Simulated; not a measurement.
# GaAs (singlet): PBE, BLYP, r2SCAN, B97M-V, PBE0, B3LYP, wB97M-V, B2PLYP over vertical spin and charge gaps, def2-QZVPP

Aim: run GaAs (singlet) with these functionals over vertical spin and charge gaps, and hold them against the top wave-function level at the same points.

The runs use an electronic-structure code, Gaussian basis; def2-QZVPP, all electrons in the functionals, frozen cores in the correlation of double hybrids and RPA.

Plan: PBE, BLYP, r2SCAN, B97M-V, PBE0, B3LYP, wB97M-V, B2PLYP, at charge 0, singlet; charge 0, triplet; charge 1, doublet.

6 further runs of the same task are left out: 6 set aside as unsound or not needed.

**1. The system**

The geometry is a PBE0/def2-TZVP stationary point (not a proven minimum). No spin-orbit coupling is included. The filled d shell of Ga, As may be among the frozen orbitals whatever the setting's name suggests; the logs give the count.

2 atoms, charge 0, spin multiplicity 1.

Atoms are counted from 1 here; the program's logs count them from 0.

Bond lengths: Ga1–As2 2.172 Å.

Coordinates:

```
Ga    0.00000    0.00000    0.00000
As    0.00000    0.00000    2.17190
```

No dispersion term is added; B97M-V, wB97M-V hold VV10 nonlocal correlation. B3LYP takes the VWN-RPA correlation.

The geometry shown and the zero of energy belong to the point charge 0, singlet. The yardstick, RCCSD(T), and other wave-function levels (R restricted, U unrestricted, valence and pair active spaces) come from earlier runs.

**2. PBE, charge 0, singlet**

in.yaml reads:

```yaml
crystal:
  periodic: [false, false, false]
  atoms:
    - {symbol: Ga, position_ang: [0.000000, 0.000000, 0.000000]}
    - {symbol: As, position_ang: [0.000000, 0.000000, 2.171900]}
basis:
  gaussian: {orbitals: "def2-QZVPP.json"}
magnetization: {spin_polarized: true, initial_magnetization: 0}
hamiltonian: {xc: {name: PBE}}
output: {orbitals: {seedname: orbitals}}
```

Started as:

```
> dft run in.yaml --threads 1 --pin off --events-out ev --progress --plain --max-ram 2393MiB
```

Output:

```text
Functional definition: PBE
  name "PBE"
  cite "Perdew, Burke & Ernzerhof, Phys. Rev. Lett. 77, 3865 (1996) doi:10.1103/PhysRevLett.77.3865"
  parent pbe
  parameter kappa = 0.804
  parameter beta = 0.06672455060314922
  exchange = pbe_x(kappa = kappa, mu = beta*pi^2/3)
  correlation = pbe_c(beta = beta)
996 factors; their error is unknown
mean field evaluation 1: about -113197.6943 eV, gradient 3.4e1 eV
mean field evaluation 2: about -113129.1559 eV, gradient 9.9e1 eV
mean field evaluation 4: about -113199.3999 eV, gradient 1.8e1 eV
mean field evaluation 8: about -113201.2527 eV, gradient 1.0e1 eV
mean field evaluation 16: about -113202.9932 eV, gradient 3.4e-5 eV
mean field evaluation 32: about -113203.3816 eV, gradient 1.2e-1 eV
mean field evaluation 64: about -113202.0877 eV, gradient 1.2e1 eV
mean field evaluation 96: about -113202.9524 eV, gradient 7.8e0 eV
mean field evaluation 128: about -113203.3997 eV, gradient 2.8e-3 eV
mean field evaluation 160: about -113203.1617 eV, gradient 4.6e0 eV
mean field evaluation 192: about -113203.3657 eV, gradient 1.3e-1 eV
mean field -113203.39954073 eV, -4160.1482011018 hartree, gradient 3.9e-6 eV, S^2 1.009424; 16 other end points of the search recorded, 0 dependent functions left out
reference -113203.39957182 eV, -4160.1482022444 hartree; 32, 32 occupied and 146, 146 virtual orbitals, 996 factors
Total energy: -113203.39957182 eV, -4160.1482022444 hartree
```

Run time: 65 s. Hardware: 1 thread of Arm Neoverse V1, shared host; peak memory 0.45 GiB.

From the report: ⟨S²⟩ of the determinant 1.009 (pure singlet: 0.00). The determinant is far from a pure spin state, so its energy mixes those of several spin states (harmless only where they are near-degenerate, as at dissociation).

**3. PBE, charge 0, triplet**

Changes to in.yaml since step 2:

```diff
@@ -7,3 +7,3 @@
   gaussian: {orbitals: "def2-QZVPP.json"}
-magnetization: {spin_polarized: true, initial_magnetization: 0}
+magnetization: {spin_polarized: true, initial_magnetization: 2}
 hamiltonian: {xc: {name: PBE}}
```

Launched as before.

Output:

```text
Functional definition: PBE
  name "PBE"
  cite "Perdew, Burke & Ernzerhof, Phys. Rev. Lett. 77, 3865 (1996) doi:10.1103/PhysRevLett.77.3865"
  parent pbe
  parameter kappa = 0.804
  parameter beta = 0.06672455060314922
  exchange = pbe_x(kappa = kappa, mu = beta*pi^2/3)
  correlation = pbe_c(beta = beta)
996 factors; their error is unknown
mean field evaluation 1: about -113201.6225 eV, gradient 2.5e1 eV
mean field evaluation 2: about -113186.2162 eV, gradient 5.7e1 eV
mean field evaluation 4: about -113203.5527 eV, gradient 2.1e0 eV
mean field evaluation 8: about -113203.5755 eV, gradient 2.1e-2 eV
mean field evaluation 16: about -113203.5705 eV, gradient 7.2e-5 eV
mean field evaluation 32: about -113203.3944 eV, gradient 4.8e0 eV
mean field -113203.57050499 eV, -4160.1544839224 hartree, gradient 6.5e-6 eV, S^2 2.004504; 6 other end points of the search recorded, 0 dependent functions left out
reference -113203.57053693 eV, -4160.1544850961 hartree; 33, 31 occupied and 145, 147 virtual orbitals, 996 factors
Total energy: -113203.57053693 eV, -4160.1544850961 hartree
```

It took 19 s on 1 thread of Arm Neoverse V1, shared host; peak memory 0.38 GiB.

From the report: ⟨S²⟩ of the determinant 2.005 (pure triplet: 2.00).

From charge 0, singlet: -3.9 kcal/mol.

**4. PBE, charge 1, doublet**

Changes to in.yaml since step 3:

```diff
@@ -7,3 +7,4 @@
   gaussian: {orbitals: "def2-QZVPP.json"}
-magnetization: {spin_polarized: true, initial_magnetization: 2}
+total_charge: 1
+magnetization: {spin_polarized: true, initial_magnetization: 1}
 hamiltonian: {xc: {name: PBE}}
```

Launched as before.

Output, cut to the lines that bear on the results:

```text
Functional definition: PBE
  name "PBE"
  cite "Perdew, Burke & Ernzerhof, Phys. Rev. Lett. 77, 3865 (1996) doi:10.1103/PhysRevLett.77.3865"
  parent pbe
[...]
996 factors; their error is unknown
[...]
mean field -113195.30220918 eV, -4159.8506296557 hartree, gradient 9.8e-6 eV, S^2 1.693714; 18 other end points of the search recorded, 0 dependent functions left out
reference -113195.30224770 eV, -4159.8506310715 hartree; 32, 31 occupied and 146, 147 virtual orbitals, 996 factors
Total energy: -113195.30224770 eV, -4159.8506310715 hartree
```

Wall time 71 s (1 thread of Arm Neoverse V1, shared host); peak memory 0.45 GiB.

From the report: ⟨S²⟩ of the determinant 1.694 (pure doublet: 0.75). The determinant is far from a pure spin state, so its energy mixes those of several spin states (harmless only where they are near-degenerate, as at dissociation).

From charge 0, singlet: +186.7 kcal/mol.

**5. BLYP, charge 0, singlet**

in.yaml reads:

```yaml
crystal:
  periodic: [false, false, false]
  atoms:
    - {symbol: Ga, position_ang: [0.000000, 0.000000, 0.000000]}
    - {symbol: As, position_ang: [0.000000, 0.000000, 2.171900]}
basis:
  gaussian: {orbitals: "def2-QZVPP.json"}
magnetization: {spin_polarized: true, initial_magnetization: 0}
hamiltonian: {xc: {name: BLYP}}
```

The command is unchanged.

Output, cut to the lines that bear on the results:

```text
Functional definition: BLYP
  name "BLYP"
  cite "Becke, Phys. Rev. A 38, 3098 (1988) doi:10.1103/PhysRevA.38.3098"
  cite "Lee, Yang & Parr, Phys. Rev. B 37, 785 (1988) doi:10.1103/PhysRevB.37.785"
[...]
996 factors; their error is unknown
[...]
mean field -113223.99656012 eV, -4160.9051276032 hartree, gradient 7.1e-6 eV, S^2 0.937947; 16 other end points of the search recorded, 0 dependent functions left out
reference -113223.99679380 eV, -4160.9051361907 hartree; 32, 32 occupied and 146, 146 virtual orbitals, 996 factors
Total energy: -113223.99679380 eV, -4160.9051361907 hartree
```

It took 70 s on 1 thread of Arm Neoverse V1, shared host; peak memory 0.45 GiB.

From the report: ⟨S²⟩ of the determinant 0.938 (pure singlet: 0.00). The determinant is far from a pure spin state, so its energy mixes those of several spin states (harmless only where they are near-degenerate, as at dissociation).

**6. BLYP, charge 0, triplet**

Changes to in.yaml since step 5:

```diff
@@ -7,3 +7,3 @@
   gaussian: {orbitals: "def2-QZVPP.json"}
-magnetization: {spin_polarized: true, initial_magnetization: 0}
+magnetization: {spin_polarized: true, initial_magnetization: 2}
 hamiltonian: {xc: {name: BLYP}}
```

The command is unchanged.

Output:

```text
Functional definition: BLYP
  name "BLYP"
  cite "Becke, Phys. Rev. A 38, 3098 (1988) doi:10.1103/PhysRevA.38.3098"
  cite "Lee, Yang & Parr, Phys. Rev. B 37, 785 (1988) doi:10.1103/PhysRevB.37.785"
  parameter beta = 0.0042
  parameter a = 0.04918
  parameter b = 0.132
  parameter c = 0.2533
  parameter d = 0.349
  exchange = b88_x(beta = beta)
  correlation = lyp_c(a = a, b = b, c = c, d = d)
996 factors; their error is unknown
mean field evaluation 1: about -113222.0792 eV, gradient 2.6e1 eV
mean field evaluation 2: about -113204.9132 eV, gradient 6.0e1 eV
mean field evaluation 4: about -113224.0516 eV, gradient 3.8e0 eV
mean field evaluation 8: about -113224.1405 eV, gradient 2.1e-2 eV
mean field evaluation 16: about -113224.1354 eV, gradient 6.9e-6 eV
mean field evaluation 32: about -113224.1354 eV, gradient 6.7e-6 eV
mean field -113224.13538337 eV, -4160.9102292636 hartree, gradient 7.0e-6 eV, S^2 2.003365; 6 other end points of the search recorded, 0 dependent functions left out
reference -113224.13561772 eV, -4160.9102378758 hartree; 33, 31 occupied and 145, 147 virtual orbitals, 996 factors
Total energy: -113224.13561772 eV, -4160.9102378758 hartree
```

Wall time 20 s (1 thread of Arm Neoverse V1, shared host); peak memory 0.38 GiB.

From the report: ⟨S²⟩ of the determinant 2.003 (pure triplet: 2.00).

From charge 0, singlet: -3.2 kcal/mol.

**7. BLYP, charge 1, doublet**

Changes to in.yaml since step 6:

```diff
@@ -7,3 +7,4 @@
   gaussian: {orbitals: "def2-QZVPP.json"}
-magnetization: {spin_polarized: true, initial_magnetization: 2}
+total_charge: 1
+magnetization: {spin_polarized: true, initial_magnetization: 1}
 hamiltonian: {xc: {name: BLYP}}
```

Launched as before.

Output, cut to the lines that bear on the results:

```text
Functional definition: BLYP
  name "BLYP"
  cite "Becke, Phys. Rev. A 38, 3098 (1988) doi:10.1103/PhysRevA.38.3098"
  cite "Lee, Yang & Parr, Phys. Rev. B 37, 785 (1988) doi:10.1103/PhysRevB.37.785"
[...]
996 factors; their error is unknown
[...]
mean field -113216.00354431 eV, -4160.6113896899 hartree, gradient 6.4e-6 eV, S^2 1.577910; 21 other end points of the search recorded, 0 dependent functions left out
reference -113216.00380143 eV, -4160.6113991388 hartree; 32, 31 occupied and 146, 147 virtual orbitals, 996 factors
Total energy: -113216.00380143 eV, -4160.6113991388 hartree
```

It took 70 s on 1 thread of Arm Neoverse V1, shared host; peak memory 0.46 GiB.

From the report: ⟨S²⟩ of the determinant 1.578 (pure doublet: 0.75). The determinant is far from a pure spin state, so its energy mixes those of several spin states (harmless only where they are near-degenerate, as at dissociation).

From charge 0, singlet: +184.3 kcal/mol.

**8. r2SCAN, charge 0, singlet**

in.yaml reads:

```yaml
crystal:
  periodic: [false, false, false]
  atoms:
    - {symbol: Ga, position_ang: [0.000000, 0.000000, 0.000000]}
    - {symbol: As, position_ang: [0.000000, 0.000000, 2.171900]}
basis:
  gaussian: {orbitals: "def2-QZVPP.json"}
magnetization: {spin_polarized: true, initial_magnetization: 0}
hamiltonian: {xc: {name: r2SCAN}}
```

Launched as before.

Output, cut to the lines that bear on the results:

```text
Functional definition: r2SCAN
  name "r2SCAN"
  cite "Furness, Kaplan, Ning, Perdew & Sun, J. Phys. Chem. Lett. 11, 8208 (2020) doi:10.1021/acs.jpclett.0c02405"
  cite "Furness, Kaplan, Ning, Perdew & Sun, J. Phys. Chem. Lett. 11, 9248 (2020) doi:10.1021/acs.jpclett.0c03077"
  parent r2scan
[...]
996 factors; their error is unknown
[...]
mean field -113219.68730489 eV, -4160.7467653942 hartree, gradient 7.6e-7 eV, S^2 1.019562; 16 other end points of the search recorded, 0 dependent functions left out
reference -113219.68732160 eV, -4160.7467660085 hartree; 32, 32 occupied and 146, 146 virtual orbitals, 996 factors
Total energy: -113219.68732160 eV, -4160.7467660085 hartree
```

It took 2.6 min on 1 thread of Arm Neoverse V1, shared host; peak memory 0.51 GiB.

From the report: ⟨S²⟩ of the determinant 1.020 (pure singlet: 0.00). The determinant is far from a pure spin state, so its energy mixes those of several spin states (harmless only where they are near-degenerate, as at dissociation).

**9. r2SCAN, charge 0, triplet**

Changes to in.yaml since step 8:

```diff
@@ -7,3 +7,3 @@
   gaussian: {orbitals: "def2-QZVPP.json"}
-magnetization: {spin_polarized: true, initial_magnetization: 0}
+magnetization: {spin_polarized: true, initial_magnetization: 2}
 hamiltonian: {xc: {name: r2SCAN}}
```

The command is unchanged.

Output, cut to the lines that bear on the results:

```text
Functional definition: r2SCAN
  name "r2SCAN"
  cite "Furness, Kaplan, Ning, Perdew & Sun, J. Phys. Chem. Lett. 11, 8208 (2020) doi:10.1021/acs.jpclett.0c02405"
  cite "Furness, Kaplan, Ning, Perdew & Sun, J. Phys. Chem. Lett. 11, 9248 (2020) doi:10.1021/acs.jpclett.0c03077"
  parent r2scan
[...]
996 factors; their error is unknown
[...]
mean field -113219.83493069 eV, -4160.7521905424 hartree, gradient 2.0e-5 eV, S^2 2.012688; 6 other end points of the search recorded, 0 dependent functions left out
reference -113219.83494739 eV, -4160.7521911560 hartree; 33, 31 occupied and 145, 147 virtual orbitals, 996 factors
Total energy: -113219.83494739 eV, -4160.7521911560 hartree
```

It took 46 s on 1 thread of Arm Neoverse V1, shared host; peak memory 0.42 GiB.

From the report: ⟨S²⟩ of the determinant 2.013 (pure triplet: 2.00).

From charge 0, singlet: -3.4 kcal/mol.

**10. r2SCAN, charge 1, doublet**

Changes to in.yaml since step 9:

```diff
@@ -7,3 +7,4 @@
   gaussian: {orbitals: "def2-QZVPP.json"}
-magnetization: {spin_polarized: true, initial_magnetization: 2}
+total_charge: 1
+magnetization: {spin_polarized: true, initial_magnetization: 1}
 hamiltonian: {xc: {name: r2SCAN}}
```

Same command.

Output, cut to the lines that bear on the results:

```text
Functional definition: r2SCAN
  name "r2SCAN"
  cite "Furness, Kaplan, Ning, Perdew & Sun, J. Phys. Chem. Lett. 11, 8208 (2020) doi:10.1021/acs.jpclett.0c02405"
  cite "Furness, Kaplan, Ning, Perdew & Sun, J. Phys. Chem. Lett. 11, 9248 (2020) doi:10.1021/acs.jpclett.0c03077"
  parent r2scan
[...]
996 factors; their error is unknown
[...]
mean field -113211.58445769 eV, -4160.4489912519 hartree, gradient 1.7e-6 eV, S^2 1.769874; 7 other end points of the search recorded, 0 dependent functions left out
reference -113211.58447384 eV, -4160.4489918455 hartree; 32, 31 occupied and 146, 147 virtual orbitals, 996 factors
Total energy: -113211.58447384 eV, -4160.4489918455 hartree
```

Wall time 95 s (1 thread of Arm Neoverse V1, shared host); peak memory 0.48 GiB.

From the report: ⟨S²⟩ of the determinant 1.770 (pure doublet: 0.75). The determinant is far from a pure spin state, so its energy mixes those of several spin states (harmless only where they are near-degenerate, as at dissociation).

From charge 0, singlet: +186.9 kcal/mol.

**11. B97M-V, charge 0, singlet**

in.yaml reads:

```yaml
crystal:
  periodic: [false, false, false]
  atoms:
    - {symbol: Ga, position_ang: [0.000000, 0.000000, 0.000000]}
    - {symbol: As, position_ang: [0.000000, 0.000000, 2.171900]}
basis:
  gaussian: {orbitals: "def2-QZVPP.json"}
magnetization: {spin_polarized: true, initial_magnetization: 0}
hamiltonian: {xc: {name: B97M-V}}
```

The command is unchanged.

Output, cut to the lines that bear on the results:

```text
Functional definition: B97M-V
  name "B97M-V"
  cite "Mardirossian & Head-Gordon, J. Chem. Phys. 142, 074111 (2015) doi:10.1063/1.4907719"
  cite "Becke, J. Chem. Phys. 107, 8554 (1997) doi:10.1063/1.475007"
  cite "Vydrov & Van Voorhis, J. Chem. Phys. 133, 244103 (2010) doi:10.1063/1.3521275"
  # Of w^i u^j: cxij and so on, Table III.
[...]
  gx(w, u) = cx00 + cx01*u + cx02*u^2 + (cx10 + cx11*u)*w
  gss(w, u) = css00 + css02*u^2 + css10*w + (css32*w^3 + css42*w^4)*u^2
  gos(w, u) = cos00 + cos01*u + cos03*u^3 + cos10*w + cos32*w^3*u^2
[...]
      + integral(e_c_pw_mod_opposite_spin*gos(b97_w_opposite, b97_u_opposite)) + vv10(b, c)
996 factors; their error is unknown
[...]
mean field -113198.58710979 eV, -4159.9713475265 hartree, gradient 2.4e-6 eV, S^2 1.011843; 16 other end points of the search recorded, 0 dependent functions left out
reference -113198.58715553 eV, -4159.9713492075 hartree; 32, 32 occupied and 146, 146 virtual orbitals, 996 factors
Total energy: -113198.58715553 eV, -4159.9713492075 hartree
```

It took 4 min on 1 thread of Arm Neoverse V1, shared host; peak memory 0.57 GiB.

From the report: ⟨S²⟩ of the determinant 1.012 (pure singlet: 0.00). The determinant is far from a pure spin state, so its energy mixes those of several spin states (harmless only where they are near-degenerate, as at dissociation).

**12. B97M-V, charge 0, triplet**

Changes to in.yaml since step 11:

```diff
@@ -7,3 +7,3 @@
   gaussian: {orbitals: "def2-QZVPP.json"}
-magnetization: {spin_polarized: true, initial_magnetization: 0}
+magnetization: {spin_polarized: true, initial_magnetization: 2}
 hamiltonian: {xc: {name: B97M-V}}
```

The command is unchanged.

Output, cut to the lines that bear on the results:

```text
Functional definition: B97M-V
  name "B97M-V"
  cite "Mardirossian & Head-Gordon, J. Chem. Phys. 142, 074111 (2015) doi:10.1063/1.4907719"
  cite "Becke, J. Chem. Phys. 107, 8554 (1997) doi:10.1063/1.475007"
  cite "Vydrov & Van Voorhis, J. Chem. Phys. 133, 244103 (2010) doi:10.1063/1.3521275"
  # Of w^i u^j: cxij and so on, Table III.
[...]
  gx(w, u) = cx00 + cx01*u + cx02*u^2 + (cx10 + cx11*u)*w
  gss(w, u) = css00 + css02*u^2 + css10*w + (css32*w^3 + css42*w^4)*u^2
  gos(w, u) = cos00 + cos01*u + cos03*u^3 + cos10*w + cos32*w^3*u^2
[...]
      + integral(e_c_pw_mod_opposite_spin*gos(b97_w_opposite, b97_u_opposite)) + vv10(b, c)
996 factors; their error is unknown
[...]
mean field -113198.77522439 eV, -4159.9782606105 hartree, gradient 3.0e-6 eV, S^2 2.006946; 6 other end points of the search recorded, 0 dependent functions left out
reference -113198.77527090 eV, -4159.9782623199 hartree; 33, 31 occupied and 145, 147 virtual orbitals, 996 factors
Total energy: -113198.77527090 eV, -4159.9782623199 hartree
```

It took 69 s on 1 thread of Arm Neoverse V1, shared host; peak memory 0.48 GiB.

From the report: ⟨S²⟩ of the determinant 2.007 (pure triplet: 2.00).

From charge 0, singlet: -4.3 kcal/mol.

**13. B97M-V, charge 1, doublet**

Changes to in.yaml since step 12:

```diff
@@ -7,3 +7,4 @@
   gaussian: {orbitals: "def2-QZVPP.json"}
-magnetization: {spin_polarized: true, initial_magnetization: 2}
+total_charge: 1
+magnetization: {spin_polarized: true, initial_magnetization: 1}
 hamiltonian: {xc: {name: B97M-V}}
```

Same command.

Output, cut to the lines that bear on the results:

```text
Functional definition: B97M-V
  name "B97M-V"
  cite "Mardirossian & Head-Gordon, J. Chem. Phys. 142, 074111 (2015) doi:10.1063/1.4907719"
  cite "Becke, J. Chem. Phys. 107, 8554 (1997) doi:10.1063/1.475007"
  cite "Vydrov & Van Voorhis, J. Chem. Phys. 133, 244103 (2010) doi:10.1063/1.3521275"
  # Of w^i u^j: cxij and so on, Table III.
[...]
  gx(w, u) = cx00 + cx01*u + cx02*u^2 + (cx10 + cx11*u)*w
  gss(w, u) = css00 + css02*u^2 + css10*w + (css32*w^3 + css42*w^4)*u^2
  gos(w, u) = cos00 + cos01*u + cos03*u^3 + cos10*w + cos32*w^3*u^2
[...]
      + integral(e_c_pw_mod_opposite_spin*gos(b97_w_opposite, b97_u_opposite)) + vv10(b, c)
996 factors; their error is unknown
[...]
mean field -113190.56864816 eV, -4159.6766744967 hartree, gradient 5.8e-6 eV, S^2 1.746544; 19 other end points of the search recorded, 0 dependent functions left out
reference -113190.56870378 eV, -4159.6766765409 hartree; 32, 31 occupied and 146, 147 virtual orbitals, 996 factors
Total energy: -113190.56870378 eV, -4159.6766765409 hartree
```

Wall time 4.7 min (1 thread of Arm Neoverse V1, shared host); peak memory 0.58 GiB.

From the report: ⟨S²⟩ of the determinant 1.747 (pure doublet: 0.75). The determinant is far from a pure spin state, so its energy mixes those of several spin states (harmless only where they are near-degenerate, as at dissociation).

From charge 0, singlet: +184.9 kcal/mol.

**14. PBE0, charge 0, singlet**

in.yaml reads:

```yaml
crystal:
  periodic: [false, false, false]
  atoms:
    - {symbol: Ga, position_ang: [0.000000, 0.000000, 0.000000]}
    - {symbol: As, position_ang: [0.000000, 0.000000, 2.171900]}
basis:
  gaussian: {orbitals: "def2-QZVPP.json"}
magnetization: {spin_polarized: true, initial_magnetization: 0}
hamiltonian: {xc: {name: PBE0}}
output: {orbitals: {seedname: orbitals}}
```

The command is unchanged.

Output, cut to the lines that bear on the results:

```text
Functional definition: PBE0
  name "PBE0"
  cite "Adamo & Barone, J. Chem. Phys. 110, 6158 (1999) doi:10.1063/1.478522"
  cite "Perdew, Burke & Ernzerhof, Phys. Rev. Lett. 77, 3865 (1996) doi:10.1103/PhysRevLett.77.3865"
  parent pbe
[...]
1132 factors; their error is unknown
[...]
mean field -113205.94120233 eV, -4160.2416054427 hartree, gradient 2.9e-6 eV, S^2 1.015840; 13 other end points of the search recorded, 0 dependent functions left out
reference -113205.94122590 eV, -4160.2416063090 hartree; 32, 32 occupied and 146, 146 virtual orbitals, 1132 factors
Total energy: -113205.94122590 eV, -4160.2416063090 hartree
```

Wall time 2 min (1 thread of Arm Neoverse V1, shared host); peak memory 0.82 GiB.

From the report: ⟨S²⟩ of the determinant 1.016 (pure singlet: 0.00). The determinant is far from a pure spin state, so its energy mixes those of several spin states (harmless only where they are near-degenerate, as at dissociation).

(Continued in part 2 of 2.)
